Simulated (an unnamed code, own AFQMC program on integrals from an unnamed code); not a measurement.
**CuN (singlet): quantum Monte Carlo beside coupled cluster at distance Cu1–N2 = 1.550 Å, def2-SVP**

How near does AFQMC come to the top of the ladder for CuN (singlet)?

The runs use the unnamed code, Gaussian basis, and an in-house AFQMC program on its integrals; all values are calculated; def2-SVP, frozen cores.

The runs, in order: PBE (unrestricted); r2SCAN (unrestricted); PBE0 (unrestricted); B3LYP (unrestricted); wB97M-V (unrestricted); B2PLYP (unrestricted); CCSD(T) on RHF; CCSDT(Q) on RHF; Phaseless AFQMC, CISD trial on RHF; Free-projection AFQMC, CISD trial on RHF; UHF; CCSD(T) on UHF; CCSDT(Q) on UHF; Phaseless AFQMC, CISD trial on UHF; Phaseless AFQMC, single-determinant trial on UHF.

10 further runs of the same task are left out: 10 that didn't finish. Runs told in other sessions of the task aren't counted.

**1. The system**

The geometry derives from a PBE0/def2-TZVP stationary point (not a proven minimum). One bond is set to the value named and the two fragments are kept rigid.

2 atoms, charge 0, spin multiplicity 1.

Atoms are counted from 1 here; the program's logs count them from 0.

Bond lengths: Cu1–N2 1.550 Å.

**2. PBE (unrestricted)**

The input, in.yaml:

```yaml
crystal:
  periodic: [false, false, false]
  atoms:
    - {symbol: Cu, position_ang: [0.000000, 0.000000, 0.000000]}
    - {symbol: N, position_ang: [0.000000, 0.000000, 1.550000]}
basis:
  gaussian: {orbitals: def2-SVP}
magnetization: {spin_polarized: true, initial_magnetization: 0}
hamiltonian: {xc: {name: PBE}}
output: {orbitals: {seedname: orbitals}}
```

Run with:

```sh
$ dft run in.yaml --threads 1 --pin off --events-out ev --progress --plain --max-ram 1382MiB
```

The program printed:

```text
Functional definition: PBE
  name "PBE"
  cite "Perdew, Burke & Ernzerhof, Phys. Rev. Lett. 77, 3865 (1996) doi:10.1103/PhysRevLett.77.3865"
  parent pbe
  parameter kappa = 0.804
  parameter beta = 0.06672455060314922
  exchange = pbe_x(kappa = kappa, mu = beta*pi^2/3)
  correlation = pbe_c(beta = beta)
556 factors; their error is unknown
mean field evaluation 1: about -46086.7975 eV, gradient 6.8e1 eV
mean field evaluation 2: about -45947.7799 eV, gradient 1.4e2 eV
mean field evaluation 4: about -46104.2929 eV, gradient 3.2e1 eV
mean field evaluation 8: about -46108.6427 eV, gradient 3.9e0 eV
mean field evaluation 16: about -46108.6595 eV, gradient 1.1e-1 eV
mean field evaluation 32: about -46109.8256 eV, gradient 6.0e-4 eV
mean field evaluation 64: about -46109.3873 eV, gradient 3.8e0 eV
mean field evaluation 96: about -46109.2009 eV, gradient 9.0e0 eV
mean field evaluation 128: about -46106.3412 eV, gradient 1.7e-1 eV
mean field evaluation 160: about -46100.9694 eV, gradient 1.0e1 eV
mean field evaluation 192: about -46108.6595 eV, gradient 8.9e-5 eV
mean field evaluation 224: about -46102.2449 eV, gradient 3.9e0 eV
mean field -46109.82563986 eV, -1694.5048379026 hartree, gradient 3.8e-6 eV, S^2 1.002409; 22 other end points of the search recorded, 0 dependent functions left out
reference -46109.82568922 eV, -1694.5048397163 hartree; 18, 18 occupied and 27, 27 virtual orbitals, 556 factors
Total energy: -46109.82568922 eV, -1694.5048397163 hartree
```

It took 4.7 s on 1 thread of AMD EPYC 9R45 (Zen 5), shared host.

From the report: ⟨S²⟩ of the determinant 1.002 (pure singlet: 0.00). The determinant of PBE (⟨S²⟩ 1.00) is far from a pure spin state, so its energy mixes those of several spin states; that is harmless only where they are near-degenerate.

**3. r2SCAN (unrestricted)**

Edit in.yaml of step 2 so:

```diff
@@ -8,3 +8,2 @@
 magnetization: {spin_polarized: true, initial_magnetization: 0}
-hamiltonian: {xc: {name: PBE}}
-output: {orbitals: {seedname: orbitals}}
+hamiltonian: {xc: {name: r2SCAN}}
```

Launched as before.

The program printed (excerpt; [...] marks lines left out):

```text
Functional definition: r2SCAN
  name "r2SCAN"
  cite "Furness, Kaplan, Ning, Perdew & Sun, J. Phys. Chem. Lett. 11, 8208 (2020) doi:10.1021/acs.jpclett.0c02405"
  cite "Furness, Kaplan, Ning, Perdew & Sun, J. Phys. Chem. Lett. 11, 9248 (2020) doi:10.1021/acs.jpclett.0c03077"
  parent r2scan
[...]
556 factors; their error is unknown
[...]
mean field -46117.04416601 eV, -1694.7701138455 hartree, gradient 2.2e-5 eV, S^2 1.006061; 14 other end points of the search recorded, 0 dependent functions left out
reference -46117.04418785 eV, -1694.7701146481 hartree; 18, 18 occupied and 27, 27 virtual orbitals, 556 factors
Total energy: -46117.04418785 eV, -1694.7701146481 hartree
```

It took 7 s on 1 thread of AMD EPYC 9R45 (Zen 5), shared host.

From the report: ⟨S²⟩ of the determinant 1.006 (pure singlet: 0.00). The determinant of r2SCAN (⟨S²⟩ 1.01) is far from a pure spin state, so its energy mixes those of several spin states; that is harmless only where they are near-degenerate.

**4. PBE0 (unrestricted)**

Edit in.yaml of step 3 so:

```diff
@@ -8,2 +8,3 @@
 magnetization: {spin_polarized: true, initial_magnetization: 0}
-hamiltonian: {xc: {name: r2SCAN}}
+hamiltonian: {xc: {name: PBE0}}
+output: {orbitals: {seedname: orbitals}}
```

Same command.

The program printed (excerpt; [...] marks lines left out):

```text
Functional definition: PBE0
  name "PBE0"
  cite "Adamo & Barone, J. Chem. Phys. 110, 6158 (1999) doi:10.1063/1.478522"
  cite "Perdew, Burke & Ernzerhof, Phys. Rev. Lett. 77, 3865 (1996) doi:10.1103/PhysRevLett.77.3865"
  parent pbe
[...]
486 factors; integrals over basis functions are off by at most 5.6e-4 eV
[...]
mean field -46109.46027780 eV, -1694.4914110944 hartree, gradient 2.0e-5 eV, S^2 1.005010; 11 other end points of the search recorded, 0 dependent functions left out
reference -46109.46031133 eV, -1694.4914123267 hartree; 18, 18 occupied and 27, 27 virtual orbitals, 486 factors
Total energy: -46109.46031133 eV, -1694.4914123267 hartree
```

It took 2.9 s on 1 thread of AMD EPYC 9R45 (Zen 5), shared host.

From the report: ⟨S²⟩ of the determinant 1.005 (pure singlet: 0.00). The determinant of PBE0 (⟨S²⟩ 1.01) is far from a pure spin state, so its energy mixes those of several spin states; that is harmless only where they are near-degenerate.

**5. B3LYP (unrestricted)**

Edit in.yaml of step 4 so:

```diff
@@ -8,3 +8,2 @@
 magnetization: {spin_polarized: true, initial_magnetization: 0}
-hamiltonian: {xc: {name: PBE0}}
-output: {orbitals: {seedname: orbitals}}
+hamiltonian: {xc: {name: B3LYP}}
```

The command is unchanged.

The program printed (excerpt; [...] marks lines left out):

```text
Functional definition: B3LYP
  name "B3LYP"
  cite "Stephens, Devlin, Chabalowski & Frisch, J. Phys. Chem. 98, 11623 (1994) doi:10.1021/j100096a001"
  cite "Becke, Phys. Rev. A 38, 3098 (1988) doi:10.1103/PhysRevA.38.3098"
  cite "Lee, Yang & Parr, Phys. Rev. B 37, 785 (1988) doi:10.1103/PhysRevB.37.785"
  cite "Vosko, Wilk & Nusair, Can. J. Phys. 58, 1200 (1980) doi:10.1139/p80-159"
[...]
486 factors; integrals over basis functions are off by at most 5.6e-4 eV
[...]
mean field -46119.22462982 eV, -1694.8502444126 hartree, gradient 2.0e-5 eV, S^2 1.004144; 12 other end points of the search recorded, 0 dependent functions left out
reference -46119.22482673 eV, -1694.8502516489 hartree; 18, 18 occupied and 27, 27 virtual orbitals, 486 factors
Total energy: -46119.22482673 eV, -1694.8502516489 hartree
```

Wall time 4.1 s (1 thread of AMD EPYC 9R45 (Zen 5), shared host).

From the report: ⟨S²⟩ of the determinant 1.004 (pure singlet: 0.00). The determinant of B3LYP (⟨S²⟩ 1.00) is far from a pure spin state, so its energy mixes those of several spin states; that is harmless only where they are near-degenerate.

**6. wB97M-V (unrestricted)**

Edit in.yaml of step 5 so:

```diff
@@ -8,2 +8,3 @@
 magnetization: {spin_polarized: true, initial_magnetization: 0}
-hamiltonian: {xc: {name: B3LYP}}
+hamiltonian: {xc: {name: wB97M-V}}
+output: {orbitals: {seedname: orbitals}}
```

The command is unchanged.

The program printed (excerpt; [...] marks lines left out):

```text
Functional definition: wB97M-V
  name "wB97M-V"
  cite "Mardirossian & Head-Gordon, J. Chem. Phys. 144, 214110 (2016) doi:10.1063/1.4952647"
  cite "Becke, J. Chem. Phys. 107, 8554 (1997) doi:10.1063/1.475007"
  cite "Vydrov & Van Voorhis, J. Chem. Phys. 133, 244103 (2010) doi:10.1063/1.3521275"
  # Of w^i u^j: cxij and so on, Table III.
[...]
  gx(w, u) = 1 - cx + cx01*u + cx10*w
  gss(w, u) = css00 + css04*u^4 + css10*w + css20*w^2 + css43*w^4*u^3
  gos(w, u) = cos00 + cos10*w + (cos20 + cos21*u)*w^2 + (cos60 + cos61*u)*w^6
[...]
      + integral(e_c_pw_mod_opposite_spin*gos(b97_w_opposite, b97_u_opposite)) + vv10(b, c)
486 factors; integrals over basis functions are off by at most 5.6e-4 eV
83 factors; integrals over basis functions are off by at most 1.4e-4 eV
[...]
mean field -46114.65264683 eV, -1694.6822271366 hartree, gradient 1.6e-5 eV, S^2 1.004030; 12 other end points of the search recorded, 0 dependent functions left out
reference -46114.65271027 eV, -1694.6822294681 hartree; 18, 18 occupied and 27, 27 virtual orbitals, 486 factors
Total energy: -46114.65271027 eV, -1694.6822294681 hartree
```

Run time: 16 s. Hardware: 1 thread of AMD EPYC 9R45 (Zen 5), shared host.

From the report: ⟨S²⟩ of the determinant 1.004 (pure singlet: 0.00). The determinant of wB97M-V (⟨S²⟩ 1.00) is far from a pure spin state, so its energy mixes those of several spin states; that is harmless only where they are near-degenerate.

**7. B2PLYP (unrestricted)**

Edit in.yaml of step 6 so:

```diff
@@ -8,3 +8,3 @@
 magnetization: {spin_polarized: true, initial_magnetization: 0}
-hamiltonian: {xc: {name: wB97M-V}}
-output: {orbitals: {seedname: orbitals}}
+hamiltonian: {xc: {name: B2PLYP}}
+correlation: {electrons: outside_noble_gas}
```

The command is unchanged.

The program printed (excerpt; [...] marks lines left out):

```text
Functional definition: B2PLYP
  name "B2PLYP"
  cite "Grimme, J. Chem. Phys. 124, 034108 (2006) doi:10.1063/1.2148954"
  cite "Becke, Phys. Rev. A 38, 3098 (1988) doi:10.1103/PhysRevA.38.3098"
  cite "Lee, Yang & Parr, Phys. Rev. B 37, 785 (1988) doi:10.1103/PhysRevB.37.785"
[...]
486 factors; integrals over basis functions are off by at most 5.6e-4 eV
[...]
mean field -46103.01197890 eV, -1694.2544404806 hartree, gradient 3.8e-6 eV, S^2 1.007354; 10 other end points of the search recorded, 0 dependent functions left out
10 core orbitals not correlated: weight in the atoms' cores, before any rotation towards them, 1.000 or more for the frozen orbitals, at most 0.000 for the correlated occupied ones
reference -46103.01209274 eV, -1694.2544446642 hartree; 8, 8 occupied and 27, 27 virtual orbitals, 486 factors
second order -15.51473961 eV of doubles, -0.00000000 eV of singles
Total energy: -46107.20107243 eV, -1694.4083868286 hartree
```

It took 2.9 s on 1 thread of AMD EPYC 9R45 (Zen 5), shared host.

From the report: ⟨S²⟩ of the determinant 1.007 (pure singlet: 0.00). The determinant of B2PLYP (⟨S²⟩ 1.01) is far from a pure spin state, so its energy mixes those of several spin states; that is harmless only where they are near-degenerate.

**8. CCSD(T) on RHF**

The input, in.yaml:

```yaml
crystal:
  periodic: [false, false, false]
  atoms:
    - {symbol: Cu, position_ang: [0.000000, 0.000000, 0.000000]}
    - {symbol: N, position_ang: [0.000000, 0.000000, 1.550000]}
basis:
  gaussian: {orbitals: def2-SVP}
magnetization: {spin_polarized: false}
correlation: {method: ccsd_t, electrons: outside_noble_gas, hamiltonian_folder: ham}
```

The command is unchanged.

The program printed (excerpt; [...] marks lines left out):

```text
Functional definition: HF
  name "HF"
  cite "Fock, Z. Phys. 61, 126 (1930) doi:10.1007/BF01340294"
  parent pbe
[...]
486 factors; integrals over basis functions are off by at most 5.6e-4 eV
[...]
mean field -46064.87991958 eV, -1692.8531131476 hartree, gradient 2.2e-6 eV, S^2 0.000000; 6 other end points of the search recorded, 0 dependent functions left out; unrestricted orbitals would lower it
[...]
determinant -46064.87991958 eV, -1692.8531131476 hartree, with singles and doubles -46076.89858767 eV, -1693.2947910532 hartree
determinant -46063.62192221 eV, -1692.8068825970 hartree, with singles and doubles -46075.40470254 eV, -1693.2398917873 hartree
[...]
unrestricted determinant -46066.58747304 eV, -1692.9158645797 hartree, S^2 1.0100
10 core orbitals not correlated: weight in the atoms' cores, before any rotation towards them, 1.000 or more for the frozen orbitals, at most 0.000 for the correlated occupied ones
reference -46064.87991958 eV, -1692.8531131476 hartree; 8, 8 occupied and 27, 27 virtual orbitals, 486 factors
second order -12.47548955 eV of doubles, -0.00000000 eV of singles
cycle   1  -12.03810764 eV  change   -1.9e-2 eV  update   8.7e-3
[...]
cycle  14  -12.05529796 eV  change    6.6e-6 eV  update   6.9e-6
perturbative correction -0.82089960 eV, -0.0301675040 hartree
WARN: the results are in doubt because among natural orbitals full CI differs from the method by -0.114 eV
Total energy: -46077.75611715 eV, -1693.3263046805 hartree
In doubt: among natural orbitals full CI differs from the method by -0.114 eV
```

Wall time 1.8 s (1 thread of AMD EPYC 9R45 (Zen 5), shared host).

From the report: correlation -12.8762 eV; T1 0.069; largest double amplitude 0.11. The program marks this result as in doubt; its last lines say why.

This run also writes the integrals to the folder ham.

**9. CCSDT(Q) on RHF**

Edit in.yaml of step 8 so:

```diff
@@ -8,2 +8,2 @@
 magnetization: {spin_polarized: false}
-correlation: {method: ccsd_t, electrons: outside_noble_gas, hamiltonian_folder: ham}
+correlation: {method: ccsdt_q, electrons: outside_noble_gas}
```

Same command.

The program printed (excerpt; [...] marks lines left out):

```text
Functional definition: HF
  name "HF"
  cite "Fock, Z. Phys. 61, 126 (1930) doi:10.1007/BF01340294"
  parent pbe
[...]
836 factors; integrals over basis functions are off by at most 1.4e-7 eV
[...]
mean field -46064.88024328 eV, -1692.8531250434 hartree, gradient 2.0e-6 eV, S^2 0.000000; 6 other end points of the search recorded, 0 dependent functions left out; unrestricted orbitals would lower it
[...]
determinant -46064.88024328 eV, -1692.8531250434 hartree, with singles and doubles -46076.89890554 eV, -1693.2948027349 hartree
determinant -46063.62228160 eV, -1692.8068958042 hartree, with singles and doubles -46075.40508404 eV, -1693.2399058073 hartree
[...]
unrestricted determinant -46066.58779938 eV, -1692.9158765726 hartree, S^2 1.0100
10 core orbitals not correlated: weight in the atoms' cores, before any rotation towards them, 1.000 or more for the frozen orbitals, at most 0.000 for the correlated occupied ones
reference -46064.88024328 eV, -1692.8531250434 hartree; 8, 8 occupied and 27, 27 virtual orbitals, 836 factors
second order -12.47549625 eV of doubles, -0.00000000 eV of singles
cycle   1  -10.75574173 eV  change     1.7e0 eV  update   2.4e-1
[...]
cycle  45  -13.00320212 eV  change   -7.4e-7 eV  update   1.3e-6
perturbative correction -0.12687180 eV, -0.0046624526 hartree
Total energy: -46078.01031720 eV, -1693.3356463600 hartree
```

Run time: 8 s. Hardware: 1 thread of AMD EPYC 9R45 (Zen 5), shared host.

From the report: correlation -13.1301 eV; T1 0.075; largest double amplitude 0.46.

**10. Phaseless AFQMC, CISD trial on RHF**

It reads the integrals that the CCSD(T) run on this determinant wrote.

Run with:

```sh
$ afqmc ham --method phaseless --trial cisd --walkers 60 --populations 1 --least-time 40 --time-step 0.005 --steps-per-block 50 --equilibration-blocks 40 --max-blocks 300 --target-error 0.00048 --factor-cut 1e-05 --seed 8144 --release-times 0.24,0.6,1.2,1.8,2.6 --release-step 0.04 --release-every 4 --taylor-order 6
```

The program printed:

```text
orbitals 35  electrons 8 8  factors 299 of 486
reference energy -1692.85311315 Eh
CCSD correlation -0.44302433 Eh in 20 cycles, weight of the determinant in the CISD state 0.7398
energy of the start -1693.296138 Eh
 block  time / (1/Eh)  mean weight  energy / Eh
     1     0.250  1.0028  -1693.296232
     2     0.500  1.0031  -1693.309514
     3     0.750  1.0036  -1693.310513
     4     1.000  1.0009  -1693.314163
     5     1.250  0.9976  -1693.324173
     6     1.500  1.0023  -1693.324623
     7     1.750  0.9960  -1693.331234
     8     2.000  1.0010  -1693.305547
     9     2.250  0.9987  -1693.311800
    10     2.500  1.0009  -1693.304509
    17     4.250  0.9972  -1693.293642
    25     6.250  1.0042  -1693.335842
    33     8.250  1.0030  -1693.363452
    41    10.250  0.9950  -1693.315668
    49    12.250  0.9990  -1693.308225
    57    14.250  1.0006  -1693.351704
    65    16.250  1.0065  -1693.356874
    73    18.250  0.9987  -1693.307470
    81    20.250  0.9999  -1693.346939
    89    22.250  1.0020  -1693.307535
    97    24.250  0.9940  -1693.336464
   105    26.250  0.9990  -1693.310892
   113    28.250  0.9968  -1693.327539
   121    30.250  1.0021  -1693.324356
   129    32.250  1.0009  -1693.306906
   137    34.250  1.0002  -1693.349516
   145    36.250  0.9981  -1693.327638
   153    38.250  1.0030  -1693.319930
   161    40.250  1.0023  -1693.323712
   169    42.250  1.0053  -1693.328594
   177    44.250  0.9908  -1693.295437
   185    46.250  0.9899  -1693.292835
   193    48.250  1.0021  -1693.290986
   201    50.250  1.0028  -1693.316935
   209    52.250  1.0014  -1693.313474
   217    54.250  1.0000  -1693.333912
   225    56.250  0.9997  -1693.304397
   233    58.250  0.9998  -1693.328643
   241    60.250  0.9885  -1693.384620
   249    62.250  1.0035  -1693.315324
   257    64.250  0.9987  -1693.298088
   265    66.250  1.0042  -1693.315820
   273    68.250  0.9991  -1693.339339
   281    70.250  1.0036  -1693.298277
   289    72.250  0.9983  -1693.298904
   297    74.250  0.9993  -1693.346357
   305    76.250  1.0053  -1693.320151
   313    78.250  1.0023  -1693.311350
   321    80.250  1.0015  -1693.311913
   329    82.250  1.0060  -1693.348308
   337    84.250  1.0035  -1693.363654
blocks merged  error / Eh  count
     1  0.001359  300
     2  0.001622  150
     4  0.001910  75
     8  0.002102  37
    16  0.002278  18
    32  0.002638  9
released: time / (1/Eh)  energy / Eh  error  mean overlap
  0.24  -1693.324209  0.003170  1.0024
  0.60  -1693.326891  0.003947  1.0055
  1.20  -1693.329992  0.005464  1.0051
  1.80  -1693.332928  0.007274  1.0262
  2.60  -1693.353699  0.018695  0.9055
energy -1693.324770 +/- 0.002278 Eh
```

Energy -46077.7143 ± 0.0620 eV. The run doesn't count as converged. Caveats: constraint bias not in the error; error above the target; large difference.

**11. Free-projection AFQMC, CISD trial on RHF**

It reads the integrals that the CCSD(T) run on this determinant wrote.

Run with:

```sh
$ afqmc ham --method free --trial cisd --walkers 60 --time-step 0.03 --max-blocks 80 --target-error 0.00048 --factor-cut 1e-05 --seed 9974 --times 0,0.21,0.42,0.81,1.2,1.8,2.4,3 --taylor-order 8
```

The program printed:

```text
orbitals 35  electrons 8 8  factors 299 of 486
reference energy -1692.85311315 Eh
CCSD correlation -0.44302433 Eh in 20 cycles, weight of the determinant in the CISD state 0.7398
repeat  energy at the last time / Eh  error
    10  -1693.323643  0.014295
    20  -1693.326993  0.015791
    30  -1693.337777  0.012857
    40  -1693.334764  0.009983
    50  -1693.341465  0.009328
    60  -1693.341303  0.008677
    70  -1693.347818  0.008362
    80  -1693.347865  0.007894
time / (1/Eh)  energy / Eh  error  mean overlap
  0.00  -1693.298808  0.002005  1.3541
  0.21  -1693.310094  0.001638  1.3441
  0.42  -1693.317482  0.001704  1.3342
  0.81  -1693.316401  0.002066  1.3563
  1.20  -1693.319937  0.003081  1.3657
  1.80  -1693.324468  0.003534  1.3193
  2.40  -1693.327310  0.005461  1.2955
  3.00  -1693.347865  0.007894  1.2651
energy -1693.347865 +/- 0.007894 Eh
```

Energy -46078.3428 ± 0.2148 eV. The run doesn't count as converged. Caveats: remainder of the start not in the error; start not forgotten; error above the target; large difference.

**12. UHF**

The input, in.yaml:

```yaml
crystal:
  periodic: [false, false, false]
  atoms:
    - {symbol: Cu, position_ang: [0.000000, 0.000000, 0.000000]}
    - {symbol: N, position_ang: [0.000000, 0.000000, 1.550000]}
basis:
  gaussian: {orbitals: def2-SVP}
magnetization: {spin_polarized: true, initial_magnetization: 0}
hamiltonian: {xc: hf}
output: {orbitals: {seedname: orbitals}}
```

Run with:

```sh
$ dft run in.yaml --threads 1 --pin off --events-out ev --progress --plain --max-ram 1382MiB
```

The program printed (excerpt; [...] marks lines left out):

```text
Functional definition: HF
  name "HF"
  cite "Fock, Z. Phys. 61, 126 (1930) doi:10.1007/BF01340294"
  parent pbe
[...]
486 factors; integrals over basis functions are off by at most 5.6e-4 eV
[...]
mean field -46066.58747304 eV, -1692.9158645798 hartree, gradient 2.2e-5 eV, S^2 1.009959; 16 other end points of the search recorded, 0 dependent functions left out
reference -46066.58747304 eV, -1692.9158645798 hartree; 18, 18 occupied and 27, 27 virtual orbitals, 486 factors
Total energy: -46066.58747304 eV, -1692.9158645798 hartree
```

Wall time 1.8 s (1 thread of AMD EPYC 9R45 (Zen 5), shared host).

From the report: ⟨S²⟩ of the determinant 1.010 (pure singlet: 0.00). The determinant of HF (⟨S²⟩ 1.01) is far from a pure spin state, so its energy mixes those of several spin states; that is harmless only where they are near-degenerate.

(Part 1 of 2 ends here.)
